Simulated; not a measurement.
**BGePH (doublet): correlated methods under varied settings**

Aim: run BGePH (doublet) at one geometry under a spread of methods and options, and see what each costs and gives.

Computed with an electronic-structure code, Gaussian basis. Level: the settings change from run to run.

25 further runs of the same task are left out: 16 that didn't finish, 9 set aside as unsound or not needed.

## Step 1: What is computed

The geometry is a PBE0/def2-TZVP stationary point (not a proven minimum) of the parent state, kept for this charge and spin. No spin-orbit coupling is included. The filled d shell of Ge may be among the frozen orbitals whatever the setting's name suggests; the logs give the count.

4 atoms, charge 0, spin multiplicity 2.

Atoms are counted from 1 here; the program's logs count them from 0.

Bond lengths: Ge1–B2 1.958 Å, B2–P3 1.912 Å, P3–H4 1.427 Å. Angles: Ge1–B2–P3 175.8°, B2–P3–H4 93.8°.

As a file:

```
Ge    0.0000   -0.3114    2.4685
B     0.0000   -0.2886    0.5103
P     0.0000   -0.4075   -1.3979
H     0.0000    1.0075   -1.5809
```

## Step 2: CCSD(T) on ROHF/6-31G*

Contents of in.yaml:

```yaml
crystal:
  periodic: [false, false, false]
  atoms:
    - {symbol: Ge, position_ang: [0.000003, -0.311368, 2.468469]}
    - {symbol: B, position_ang: [-0.000013, -0.288606, 0.510326]}
    - {symbol: P, position_ang: [0.000004, -0.407523, -1.397882]}
    - {symbol: H, position_ang: [0.000006, 1.007498, -1.580913]}
basis:
  gaussian: {orbitals: "6-31G*"}
magnetization: {spin_polarized: false, initial_magnetization: 1}
correlation: {method: ccsd_t, electrons: outside_noble_gas}
```

The run is started by

```
$ dft run in.yaml --threads 1 --pin off --events-out ev --progress --plain --max-ram 2393MiB
```

Standard output:

```text
Functional definition: HF
  name "HF"
  cite "Fock, Z. Phys. 61, 126 (1930) doi:10.1007/BF01340294"
  parent pbe
  exchange = exact_x
  correlation = 0
648 factors; integrals over basis functions are off by at most 9.7e-4 eV
mean field evaluation 1: about -66420.2460 eV, gradient 1.6e1 eV
mean field evaluation 2: about -66420.2704 eV, gradient 1.6e1 eV
mean field evaluation 4: about -66421.8890 eV, gradient 3.2e0 eV
mean field evaluation 8: about -66421.9686 eV, gradient 3.1e-1 eV
mean field evaluation 16: about -66421.3771 eV, gradient 1.1e1 eV
mean field evaluation 32: about -66421.6210 eV, gradient 2.2e0 eV
mean field evaluation 64: about -66421.9312 eV, gradient 9.6e-1 eV
mean field evaluation 96: about -66421.3696 eV, gradient 6.1e-1 eV
mean field evaluation 128: about -66416.9874 eV, gradient 1.5e-1 eV
mean field evaluation 160: about -66417.3475 eV, gradient 2.8e0 eV
mean field evaluation 192: about -66419.9901 eV, gradient 3.8e0 eV
mean field evaluation 224: about -66418.9379 eV, gradient 1.4e0 eV
mean field evaluation 256: about -66413.3664 eV, gradient 7.4e-3 eV
mean field evaluation 288: about -66418.4146 eV, gradient 7.9e-4 eV
mean field evaluation 320: about -66421.0001 eV, gradient 9.1e-1 eV
mean field evaluation 352: about -66418.9318 eV, gradient 8.4e-2 eV
mean field evaluation 384: about -66418.3576 eV, gradient 7.4e-1 eV
mean field evaluation 416: about -66415.9308 eV, gradient 2.1e1 eV
mean field evaluation 448: about -66417.0456 eV, gradient 7.0e-3 eV
mean field evaluation 480: about -66417.5841 eV, gradient 6.6e-2 eV
mean field evaluation 512: about -66421.3142 eV, gradient 2.4e-2 eV
mean field evaluation 544: about -66421.2420 eV, gradient 5.7e-3 eV
mean field evaluation 576: about -66418.4146 eV, gradient 1.8e-3 eV
mean field evaluation 608: about -66415.9576 eV, gradient 3.8e-2 eV
mean field evaluation 640: about -66418.8187 eV, gradient 1.2e1 eV
mean field evaluation 672: about -66421.3142 eV, gradient 3.6e-4 eV
mean field evaluation 704: about -66416.9882 eV, gradient 6.0e-2 eV
mean field evaluation 736: about -66421.0071 eV, gradient 4.0e-2 eV
mean field evaluation 768: about -66416.0672 eV, gradient 1.3e0 eV
mean field evaluation 800: about -66416.4752 eV, gradient 1.6e1 eV
mean field evaluation 832: about -66418.4146 eV, gradient 1.2e-3 eV
mean field -66421.97065857 eV, -2440.9623992738 hartree, gradient 2.1e-6 eV, S^2 0.750000; 12 other end points of the search recorded, 0 dependent functions left out
mean field evaluation 864: about -66422.6178 eV, gradient 1.6e-4 eV
mean field evaluation 896: about -66422.5977 eV, gradient 4.7e-1 eV
mean field evaluation 928: about -66422.0009 eV, gradient 4.4e-1 eV
mean field evaluation 960: about -66422.5792 eV, gradient 1.3e0 eV
mean field evaluation 992: about -66422.6170 eV, gradient 1.8e-1 eV
mean field evaluation 1024: about -66421.8140 eV, gradient 3.8e-1 eV
mean field evaluation 1056: about -66422.3543 eV, gradient 6.4e-1 eV
determinant -66421.97065857 eV, -2440.9623992738 hartree, with singles and doubles -66429.59318331 eV, -2441.2425218912 hartree
determinant -66421.31418676 eV, -2440.9382743797 hartree, with singles and doubles -66428.86471185 eV, -2441.2157510587 hartree
determinant -66421.24204186 eV, -2440.9356231035 hartree, with singles and doubles -66428.86856912 eV, -2441.2158928109 hartree
determinant -66421.00713938 eV, -2440.9269905966 hartree, with singles and doubles -66428.31025851 eV, -2441.1953752744 hartree
determinant -66419.61606780 eV, -2440.8758696591 hartree, with singles and doubles -66427.70338061 eV, -2441.1730729229 hartree
determinant -66418.93178726 eV, -2440.8507228130 hartree, with singles and doubles -66426.80331091 eV, -2441.1399959717 hartree
determinant -66421.91730470 eV, -2440.9604385550 hartree, with singles and doubles -66429.58487229 eV, -2441.2422164668 hartree
determinant -66421.91730470 eV, -2440.9604385550 hartree, with singles and doubles -66429.58775636 eV, -2441.2423224546 hartree
determinant -66421.97065857 eV, -2440.9623992738 hartree, with singles and doubles -66429.59607021 eV, -2441.2426279826 hartree
unrestricted determinant -66422.61784461 eV, -2440.9861829221 hartree, S^2 1.4945
20 core orbitals not correlated: weight in the atoms' cores, before any rotation towards them, 1.000 or more for the frozen orbitals, at most 0.000 for the correlated occupied ones
reference -66421.97065857 eV, -2440.9623992738 hartree; 7, 6 occupied and 44, 45 virtual orbitals, 648 factors
second order -6.47899046 eV of doubles, -0.04100590 eV of singles
cycle   1  -7.62541305 eV  change   -1.4e-6 eV  update   4.3e-6
perturbative correction -0.44707463 eV, -0.0164296898 hartree
Total energy: -66430.04314626 eV, -2441.2590577245 hartree
```

Run time: 27 s. Hardware: 1 thread of Arm Neoverse V2, shared host.

From the report: correlation -8.0725 eV; T1 0.039; largest double amplitude 0.15.

## Step 3: HF/6-31G*

in.yaml: that of step 2 with these lines changed.

```diff
@@ -9,3 +9,4 @@
   gaussian: {orbitals: "6-31G*"}
-magnetization: {spin_polarized: false, initial_magnetization: 1}
-correlation: {method: ccsd_t, electrons: outside_noble_gas}
+magnetization: {spin_polarized: true, initial_magnetization: 1}
+hamiltonian: {xc: hf}
+output: {forces: true, orbitals: {seedname: orbitals}}
```

The command is unchanged.

Standard output:

```text
Functional definition: HF
  name "HF"
  cite "Fock, Z. Phys. 61, 126 (1930) doi:10.1007/BF01340294"
  parent pbe
  exchange = exact_x
  correlation = 0
648 factors; integrals over basis functions are off by at most 9.7e-4 eV
mean field evaluation 1: about -66420.2468 eV, gradient 1.2e1 eV
mean field evaluation 2: about -66420.2714 eV, gradient 1.2e1 eV
mean field evaluation 4: about -66421.9291 eV, gradient 2.4e0 eV
mean field evaluation 8: about -66422.0334 eV, gradient 4.4e-1 eV
mean field evaluation 16: about -66422.6070 eV, gradient 5.8e-1 eV
mean field evaluation 32: about -66422.6080 eV, gradient 2.6e-1 eV
mean field evaluation 64: about -66417.6825 eV, gradient 1.4e1 eV
mean field evaluation 96: about -66422.5217 eV, gradient 6.5e-1 eV
mean field evaluation 128: about -66422.4530 eV, gradient 9.2e-1 eV
mean field evaluation 160: about -66417.0101 eV, gradient 1.0e1 eV
mean field evaluation 192: about -66419.1777 eV, gradient 8.5e0 eV
mean field evaluation 224: about -66421.7616 eV, gradient 3.3e-1 eV
mean field evaluation 256: about -66421.7008 eV, gradient 6.2e-1 eV
mean field evaluation 288: about -66422.0685 eV, gradient 2.8e0 eV
mean field evaluation 320: about -66421.4522 eV, gradient 7.5e0 eV
mean field evaluation 352: about -66422.2037 eV, gradient 1.1e0 eV
mean field -66422.61784461 eV, -2440.9861829221 hartree, gradient 1.4e-5 eV, S^2 1.494509; 10 other end points of the search recorded, 0 dependent functions left out
the calculation of the forces begins
reference -66422.61784461 eV, -2440.9861829221 hartree; 27, 26 occupied and 44, 45 virtual orbitals, 648 factors
Total energy: -66422.61784461 eV, -2440.9861829221 hartree
Atom 0 at     0.000003    -0.311368     2.468469 Å, force    -0.000007     0.020511    -0.116155 eV/Å
Atom 1 at    -0.000013    -0.288606     0.510326 Å, force     0.000024    -0.108662    -1.074616 eV/Å
Atom 2 at     0.000004    -0.407523    -1.397882 Å, force    -0.000016     0.457433     1.135294 eV/Å
Atom 3 at     0.000006     1.007498    -1.580913 Å, force    -0.000001    -0.369282     0.055477 eV/Å
Dipole moment:    -0.000001     0.135697     0.032153 e Å
```

It took 9 s on 1 thread of Arm Neoverse V2, shared host.

From the report: ⟨S²⟩ of the determinant 1.495 (pure doublet: 0.75). The determinant is far from a pure spin state, so its energy mixes those of several spin states (harmless only where they are near-degenerate, as at dissociation).

## Step 4: BCCD on ROHF/STO-3G

in.yaml: that of step 3 with these lines changed.

```diff
@@ -8,5 +8,5 @@
 basis:
-  gaussian: {orbitals: "6-31G*"}
-magnetization: {spin_polarized: true, initial_magnetization: 1}
-hamiltonian: {xc: hf}
-output: {forces: true, orbitals: {seedname: orbitals}}
+  gaussian: {orbitals: STO-3G}
+magnetization: {spin_polarized: false, initial_magnetization: 1}
+correlation: {method: bccd, electrons: valence}
+scf: {lower_state_search: off}
```

Same command.

Standard output:

```text
Functional definition: HF
  name "HF"
  cite "Fock, Z. Phys. 61, 126 (1930) doi:10.1007/BF01340294"
  parent pbe
  exchange = exact_x
  correlation = 0
these checks for a lower state are left out or cut short: stability, starts, cluster_reference, orbital_swaps, neighbouring_geometries, increment
346 factors; integrals over basis functions are off by at most 3.2e-5 eV
mean field evaluation 1: about -65671.2300 eV, gradient 1.6e1 eV
mean field evaluation 2: about -65671.2488 eV, gradient 1.6e1 eV
mean field evaluation 4: about -65672.7378 eV, gradient 2.8e0 eV
mean field evaluation 8: about -65672.8238 eV, gradient 2.3e-4 eV
mean field -65672.82305595 eV, -2413.4317326679 hartree, gradient 7.5e-6 eV, S^2 0.750000; 0 other end points of the search recorded, 0 dependent functions left out
15 core orbitals not correlated: weight in the atoms' cores, before any rotation towards them, 1.000 or more for the frozen orbitals, at most 0.000 for the correlated occupied ones
reference -65672.82305595 eV, -2413.4317326679 hartree; 12, 11 occupied and 6, 7 virtual orbitals, 346 factors
second order -3.68026635 eV of doubles, -0.00908280 eV of singles
cycle   1  -4.05622430 eV  change   -3.7e-1 eV  update   1.3e-1
cycle   2  -4.35501577 eV  change   -3.0e-1 eV  update   6.6e-2
cycle   3  -4.58054733 eV  change   -2.3e-1 eV  update   4.5e-2
cycle   4  -4.59154666 eV  change   -1.1e-2 eV  update   2.0e-2
cycle   5  -4.59986734 eV  change   -8.3e-3 eV  update   1.4e-2
cycle   6  -4.60193043 eV  change   -2.1e-3 eV  update   9.9e-3
cycle   7  -4.59922435 eV  change    2.7e-3 eV  update   7.6e-3
cycle   8  -4.59782095 eV  change    1.4e-3 eV  update   6.2e-3
cycle   9  -4.60198112 eV  change   -4.2e-3 eV  update   4.9e-3
cycle  10  -4.60548881 eV  change   -3.5e-3 eV  update   3.6e-3
cycle  11  -4.60452449 eV  change    9.6e-4 eV  update   2.3e-3
cycle  12  -4.60453976 eV  change   -1.5e-5 eV  update   1.7e-3
cycle  13  -4.60372370 eV  change    8.2e-4 eV  update   1.3e-3
cycle  14  -4.60382796 eV  change   -1.0e-4 eV  update   9.2e-4
cycle  15  -4.60312483 eV  change    7.0e-4 eV  update   4.7e-4
cycle  16  -4.60298220 eV  change    1.4e-4 eV  update   2.5e-4
cycle  17  -4.60299413 eV  change   -1.2e-5 eV  update   1.3e-4
cycle  18  -4.60287744 eV  change    1.2e-4 eV  update   8.0e-5
cycle  19  -4.60288817 eV  change   -1.1e-5 eV  update   4.3e-5
cycle  20  -4.60291300 eV  change   -2.5e-5 eV  update   2.5e-5
cycle  21  -4.60291784 eV  change   -4.8e-6 eV  update   1.8e-5
cycle  22  -4.60292511 eV  change   -7.3e-6 eV  update   1.4e-5
Total energy: -65677.42598106 eV, -2413.6008870459 hartree
Checks for a lower state left out: stability, starts, cluster_reference, orbital_swaps, neighbouring_geometries, increment
```

Wall time 0.45 s (1 thread of Arm Neoverse V2, shared host).

From the report: correlation -4.6029 eV; largest double amplitude 0.21.

## Step 5: NEVPT4(SD)(11,6)/STO-3G

in.yaml: that of step 4 with these lines changed.

```diff
@@ -10,3 +10,2 @@
 magnetization: {spin_polarized: false, initial_magnetization: 1}
-correlation: {method: bccd, electrons: valence}
-scf: {lower_state_search: off}
+correlation: {method: fic_nevpt4_sd, electrons: valence, active_space: {window: {electrons: 11, orbitals: 6}, states: [{multiplicity: 2, weights: [1, 0.5, 1, 1]}], root: 2}}
```

The command is unchanged.

Standard output:

```text
Functional definition: HF
  name "HF"
  cite "Fock, Z. Phys. 61, 126 (1930) doi:10.1007/BF01340294"
  parent pbe
  exchange = exact_x
  correlation = 0
474 factors; integrals over basis functions are off by at most 4.5e-8 eV
mean field evaluation 1: about -65671.2314 eV, gradient 1.6e1 eV
mean field evaluation 2: about -65671.2484 eV, gradient 1.6e1 eV
mean field evaluation 4: about -65672.7382 eV, gradient 2.8e0 eV
mean field evaluation 8: about -65672.8241 eV, gradient 2.3e-4 eV
mean field evaluation 16: about -65672.8223 eV, gradient 2.0e-1 eV
mean field evaluation 32: about -65672.1268 eV, gradient 4.0e-1 eV
mean field evaluation 64: about -65672.1380 eV, gradient 5.3e-4 eV
mean field -65672.82317251 eV, -2413.4317369515 hartree, gradient 9.4e-7 eV, S^2 0.750000; 9 other end points of the search recorded, 0 dependent functions left out
reference -65672.82317251 eV, -2413.4317369515 hartree; 27, 26 occupied and 6, 7 virtual orbitals, 474 factors
state -65672.11080901 eV, -2413.4055580756 hartree
state -65671.07075965 eV, -2413.3673369666 hartree
state -65669.68179979 eV, -2413.3162936332 hartree
state -65667.14764803 eV, -2413.2231652736 hartree
state -65672.11080901 eV, -2413.4055580756 hartree; corrected -65677.59384290 eV, -2413.6070558547 hartree
state -65671.07075965 eV, -2413.3673369666 hartree; corrected -65676.01311532 eV, -2413.5489651875 hartree
state -65669.68179979 eV, -2413.3162936332 hartree; corrected -65675.29825704 eV, -2413.5226946303 hartree
state -65667.14764803 eV, -2413.2231652736 hartree; corrected -65673.86324547 eV, -2413.4699589279 hartree
WARN: 2 active orbitals are nearly empty or full. The corrections depend on them more than the energy does, and are more stable in an active space without them
Total energy: -65675.29825704 eV, -2413.5226946303 hartree
```

Wall time 2.2 s (1 thread of Arm Neoverse V2, shared host).

From the report: 6 determinants; active occupations (of the averaged states) 2.00, 2.00, 1.86, 1.71, 1.71, 1.71. The report marks this result as in doubt.

## Step 6: MP2 on UHF/cc-pVDZ

Contents of in.yaml:

```yaml
crystal:
  periodic: [false, false, false]
  atoms:
    - {symbol: Ge, position_ang: [0.000003, -0.311368, 2.468469]}
    - {symbol: B, position_ang: [-0.000013, -0.288606, 0.510326]}
    - {symbol: P, position_ang: [0.000004, -0.407523, -1.397882]}
    - {symbol: H, position_ang: [0.000006, 1.007498, -1.580913]}
basis:
  gaussian: {orbitals: cc-pVDZ}
magnetization: {spin_polarized: true, initial_magnetization: 1}
correlation: {method: mp2, electrons: outside_noble_gas}
```

Same command.

Standard output:

```text
Functional definition: HF
  name "HF"
  cite "Fock, Z. Phys. 61, 126 (1930) doi:10.1007/BF01340294"
  parent pbe
  exchange = exact_x
  correlation = 0
699 factors; integrals over basis functions are off by at most 1.3e-3 eV
mean field evaluation 1: about -66427.8296 eV, gradient 1.1e1 eV
mean field evaluation 2: about -66427.8516 eV, gradient 1.1e1 eV
mean field evaluation 4: about -66429.5360 eV, gradient 2.2e0 eV
mean field evaluation 8: about -66429.6524 eV, gradient 3.2e-1 eV
mean field evaluation 16: about -66430.2038 eV, gradient 2.8e-2 eV
mean field evaluation 32: about -66430.1966 eV, gradient 2.2e-1 eV
mean field evaluation 64: about -66424.2151 eV, gradient 1.4e1 eV
mean field evaluation 96: about -66427.4632 eV, gradient 6.9e0 eV
mean field evaluation 128: about -66427.0582 eV, gradient 9.0e0 eV
mean field evaluation 160: about -66429.6486 eV, gradient 5.4e-4 eV
mean field -66430.20387385 eV, -2441.2649643546 hartree, gradient 4.1e-6 eV, S^2 1.490150; 17 other end points of the search recorded, 0 dependent functions left out
20 core orbitals not correlated: weight in the atoms' cores, before any rotation towards them, 0.999 or more for the frozen orbitals, at most 0.000 for the correlated occupied ones
reference -66430.20387385 eV, -2441.2649643546 hartree; 7, 6 occupied and 37, 38 virtual orbitals, 699 factors
second order -6.07100147 eV of doubles, -0.00000000 eV of singles
Total energy: -66436.27487532 eV, -2441.4880695435 hartree
```

Wall time 6 s (1 thread of Arm Neoverse V2, shared host).

From the report: ⟨S²⟩ of the determinant 1.490 (pure doublet: 0.75). The determinant is far from a pure spin state, so its energy mixes those of several spin states (harmless only where they are near-degenerate, as at dissociation).

## Step 7: BCCD(T) on ROHF/cc-pVDZ

in.yaml: that of step 6 with these lines changed.

```diff
@@ -9,3 +9,4 @@
   gaussian: {orbitals: cc-pVDZ}
-magnetization: {spin_polarized: true, initial_magnetization: 1}
-correlation: {method: mp2, electrons: outside_noble_gas}
+magnetization: {spin_polarized: false, initial_magnetization: 1}
+correlation: {method: bccd_t, electrons: outside_noble_gas}
+scf: {omitted_lower_state_checks: [cluster_reference]}
```

The command is unchanged.

Standard output:

```text
Functional definition: HF
  name "HF"
  cite "Fock, Z. Phys. 61, 126 (1930) doi:10.1007/BF01340294"
  parent pbe
  exchange = exact_x
  correlation = 0
these checks for a lower state are left out or cut short: cluster_reference
699 factors; integrals over basis functions are off by at most 1.3e-3 eV
mean field evaluation 1: about -66427.8283 eV, gradient 1.5e1 eV
mean field evaluation 2: about -66427.8500 eV, gradient 1.5e1 eV
mean field evaluation 4: about -66429.4976 eV, gradient 2.9e0 eV
mean field evaluation 8: about -66429.5797 eV, gradient 3.6e-1 eV
mean field evaluation 16: about -66426.5519 eV, gradient 1.6e1 eV
mean field evaluation 32: about -66425.4068 eV, gradient 3.8e0 eV
mean field evaluation 64: about -66427.9844 eV, gradient 4.2e0 eV
mean field evaluation 96: about -66428.9046 eV, gradient 1.7e-4 eV
mean field -66429.58226988 eV, -2441.2421208299 hartree, gradient 4.3e-6 eV, S^2 0.750000; 9 other end points of the search recorded, 0 dependent functions left out
20 core orbitals not correlated: weight in the atoms' cores, before any rotation towards them, 0.999 or more for the frozen orbitals, at most 0.000 for the correlated occupied ones
reference -66429.58226988 eV, -2441.2421208299 hartree; 7, 6 occupied and 37, 38 virtual orbitals, 699 factors
second order -6.87911603 eV of doubles, -0.04203263 eV of singles
cycle   1  -7.58015894 eV  change   -6.6e-1 eV  update   1.2e-1
cycle   2  -7.90365430 eV  change   -3.2e-1 eV  update   4.7e-2
cycle   3  -8.01858699 eV  change   -1.1e-1 eV  update   3.6e-2
cycle   4  -8.02028585 eV  change   -1.7e-3 eV  update   1.6e-2
cycle   5  -8.01557020 eV  change    4.7e-3 eV  update   1.2e-2
cycle   6  -8.01433444 eV  change    1.2e-3 eV  update   8.2e-3
cycle   7  -8.01513663 eV  change   -8.0e-4 eV  update   6.5e-3
cycle   8  -8.01829606 eV  change   -3.2e-3 eV  update   5.6e-3
cycle   9  -8.02735352 eV  change   -9.1e-3 eV  update   4.5e-3
cycle  10  -8.02676919 eV  change    5.8e-4 eV  update   2.9e-3
cycle  11  -8.02255103 eV  change    4.2e-3 eV  update   1.6e-3
cycle  12  -8.02504551 eV  change   -2.5e-3 eV  update   7.6e-4
cycle  13  -8.02226081 eV  change    2.8e-3 eV  update   5.5e-4
cycle  14  -8.02362255 eV  change   -1.4e-3 eV  update   3.0e-4
cycle  15  -8.02340858 eV  change    2.1e-4 eV  update   1.6e-4
cycle  16  -8.02321249 eV  change    2.0e-4 eV  update   9.8e-5
cycle  17  -8.02310919 eV  change    1.0e-4 eV  update   5.9e-5
cycle  18  -8.02322203 eV  change   -1.1e-4 eV  update   4.2e-5
cycle  19  -8.02326888 eV  change   -4.7e-5 eV  update   1.8e-5
cycle  20  -8.02327741 eV  change   -8.5e-6 eV  update   1.1e-5
perturbative correction -0.47373847 eV, -0.0174095677 hartree
Total energy: -66438.07928576 eV, -2441.5543804041 hartree
Checks for a lower state left out: cluster_reference
```

Run time: 6.5 s. Hardware: 1 thread of Arm Neoverse V2, shared host.

From the report: correlation -8.4970 eV; largest double amplitude 0.14.

(Continued in part 2 of 2.)
